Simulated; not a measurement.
# SiC: symmetry broken, then relaxed, part 3 of 3

This session takes SiC and sets out to break the symmetry and see whether a relaxation comes back.

DFT r2SCAN, scalar-relativistic, plane waves, PAW.

## Step 6: The disturbance

The COD entry's cell or inner coordinates are ideal or old and differ from later refinements, so a difference from it is no clean test against experiment.

Atom 10 moved 0.45 Å. Displacements in the unstrained cell, with the mean shift removed:

| atom | ux (Å) | uy (Å) | uz (Å) |
| --- | --- | --- | --- |
| Si1 | -0.023 | -0.015 | 0.005 |
| Si2 | -0.023 | -0.015 | 0.005 |
| Si3 | -0.023 | -0.015 | 0.005 |
| Si4 | -0.023 | -0.015 | 0.005 |
| Si5 | -0.023 | -0.015 | 0.005 |
| Si6 | -0.023 | -0.015 | 0.005 |
| Si7 | -0.023 | -0.015 | 0.005 |
| Si8 | -0.023 | -0.015 | 0.005 |
| C9 | -0.023 | -0.015 | 0.005 |
| C10 | 0.350 | 0.222 | -0.078 |
| C11 | -0.023 | -0.015 | 0.005 |
| C12 | -0.023 | -0.015 | 0.005 |
| C13 | -0.023 | -0.015 | 0.005 |
| C14 | -0.023 | -0.015 | 0.005 |
| C15 | -0.023 | -0.015 | 0.005 |
| C16 | -0.023 | -0.015 | 0.005 |

## Step 7: The disturbed cell, one point

The input, input.yaml:

```yaml
crystal:
  lattice:
    - [4.3562899735, 0.0, -4.3562899735]
    - [0.0, 4.3562899735, -4.3562899735]
    - [4.3562899735, 4.3562899735, 0.0]
  atoms:
    - { symbol: Si, position: [0.4984200975, 0.0003925217, -0.0037839335] }
    - { symbol: Si, position: [0.4984200975, 0.0003925217, 0.4962160665] }
    - { symbol: Si, position: [0.4984200975, 0.5003925217, -0.0037839335] }
    - { symbol: Si, position: [0.4984200975, 0.5003925217, 0.4962160665] }
    - { symbol: Si, position: [0.9984200975, 0.0003925217, -0.0037839335] }
    - { symbol: Si, position: [0.9984200975, 0.0003925217, 0.4962160665] }
    - { symbol: Si, position: [0.9984200975, 0.5003925217, -0.0037839335] }
    - { symbol: Si, position: [0.9984200975, 0.5003925217, 0.4962160665] }
    - { symbol: C, position: [0.1234200975, 0.1253925217, 0.1212160665] }
    - { symbol: C, position: [0.1486985373, 0.119112174, 0.6817590025] }
    - { symbol: C, position: [0.1234200975, 0.6253925217, 0.1212160665] }
    - { symbol: C, position: [0.1234200975, 0.6253925217, 0.6212160665] }
    - { symbol: C, position: [0.6234200975, 0.1253925217, 0.1212160665] }
    - { symbol: C, position: [0.6234200975, 0.1253925217, 0.6212160665] }
    - { symbol: C, position: [0.6234200975, 0.6253925217, 0.1212160665] }
    - { symbol: C, position: [0.6234200975, 0.6253925217, 0.6212160665] }
basis:
  ecutwfc: 500
kpoints:
  mp_grid: { grid: [4, 4, 4] }
hamiltonian:
  xc: r2scan
scf:
  occupations: { method: gaussian, width: 0.05 }
output:
  forces: true
  stress: true
  eigenvalues: true
```

Started as:

```console
$ dft run input.yaml --threads 2 --pin off --max-ram 5120MiB --backend cpu --events-out ev --progress --plain --runs-dir out
```

What it wrote, cut to the lines that bear on the results:

```text
Warning: RAYON_NUM_THREADS=2 ignored (pool sized by the plan → 2); use --threads N
[...]
Pseudopotentials: kind: paw
Pseudopotential: Si, paw, valence charge 4, recommended cutoff 500 eV (meta_gga), Si.paw
Pseudopotential: C, paw, valence charge 4, recommended cutoff 500 eV (meta_gga), C.paw
Functional definition: r2SCAN
[...]
Crystal: 16 atoms, lattice volume = 165.341 Å³
[...]
  atom   5  Si     3.38645726     3.53779059     4.16093392
  atom   6  Si     0.73950903     0.46403075    -0.13072774
  atom   7  Si    -0.01830338    -0.06775022     0.04855659
  atom   8  Si     1.16007618     0.33482449     0.11750068
[...]
--- Stress (GPa, compression-positive) ---
        0.640485       2.131592       1.740187
        2.131590       3.256283       3.239026
        1.740189       3.239026       5.793057
  P = ⅓ Tr σ = 3.2299 GPa (32.299 kbar)
--- Band table (eV; the first three rows and the last of 36) ---
[...]
```

Wall time 26 s (2 threads of Oxide Virtual Turin-like (Zen 5), shared host); peak memory 0.86 GiB.

## Step 8: Relaxation of the disturbed structure

input.yaml, as its differences from that of step 7:

```diff
@@ -34 +34,5 @@
   eigenvalues: true
+relax:
+  adjacent_minimum: "off"
+  f_tol: 0.01
+  max_steps: 80
```

Started as:

```console
$ dft run input.yaml --threads 2 --pin off --max-ram 5120MiB --backend cpu --events-out ev --progress --plain --runs-dir out
```

What it wrote, cut to the lines that bear on the results:

```text
Warning: output.stress: scf.convergence.dr2_threshold = 1e-7 eV (the SCF's general default) is looser than the 1.6e-9 eV advised for a printed stress (1e-10 eV for each atom of the cell: 16). What an SCF threshold leaves in a stress goes as its square root, and in the free energy as the [...]
Warning: RAYON_NUM_THREADS=2 ignored (pool sized by the plan → 2); use --threads N
[...]
Pseudopotentials: kind: paw
Pseudopotential: Si, paw, valence charge 4, recommended cutoff 500 eV (meta_gga), Si.paw
Pseudopotential: C, paw, valence charge 4, recommended cutoff 500 eV (meta_gga), C.paw
[...]
    - { symbol: C, position: [0.12499853129057978, 0.1250036825445857, 0.125005636376924] }
    - { symbol: C, position: [0.12499958245637362, 0.12499897893735686, 0.625032056972869] }
    - { symbol: C, position: [0.12499655960122066, 0.6249948570424125, 0.12500011298736946] }
    - { symbol: C, position: [0.12500178254872307, 0.6249992783883405, 0.6249996000239693] }
    - { symbol: C, position: [0.6249939671117699, 0.12500182090676604, 0.1249973084713123] }
    - { symbol: C, position: [0.6249980181634069, 0.12500496013586276, 0.624996647149988] }
    - { symbol: C, position: [0.6249977856501321, 0.625000607427793, 0.12498810002803573] }
    - { symbol: C, position: [0.6249946621733733, 0.6249978692730038, 0.6249943206092633] }
```

Wall time 2.5 min (2 threads of Oxide Virtual Turin-like (Zen 5), shared host); peak memory 0.9 GiB.

Step by step:

```csv
step,energy from step 1 (eV/cell),largest force component (eV/Å)
1,0.0000,7.9696
2,-1.4326,4.8141
3,-2.0914,0.6152
4,-2.1045,0.0048
5,-2.1045,0.0050
```

Step 1 is the start.

## Step 9: What came out

The summary covers parts 1 to 3. Changes of volume or cell count from the first structure of part 1.

| quantity | value |
| --- | --- |
| cost of the disturbance (symmetry broken, then relaxed, step 3) | 624.4 meV/atom |
| end of the relaxation, from the reference (symmetry broken, then relaxed, step 3) | +0.0 meV/atom |
| final space group (symmetry broken, then relaxed, step 3) | F-43m (tolerance 0.05 Å; reference F-43m) |
| volume change (symmetry broken, then relaxed, step 3) | +0.01 % |
| cost of the disturbance (symmetry broken, then relaxed, step 6) | 131.5 meV/atom |
| end of the relaxation, from the reference (symmetry broken, then relaxed, step 6) | +0.0 meV/atom |
| final space group (symmetry broken, then relaxed, step 6) | F-43m (tolerance 0.05 Å; reference F-43m) |

Symmetry broken, then relaxed, step 3: it comes back to the reference (within 1.5 meV/atom), so the structure resists this disturbance. Symmetry broken, then relaxed, step 6: the relaxation returns to the undisturbed structure, within 1.5 meV/atom: a sign of a true local minimum against this disturbance. Measured lattice constant a of SiC: 4.3589 Å (powder; quoted in “On-Demand CMOS-Compatible Fabrication of Ultrathin Self-Aligned SiC Nanowire Arrays”, 2018, pmc:6267454). This calculation gives 4.356 Å (-0.1 %). That is the cell relaxed with r2SCAN. The calculation is for a static lattice.
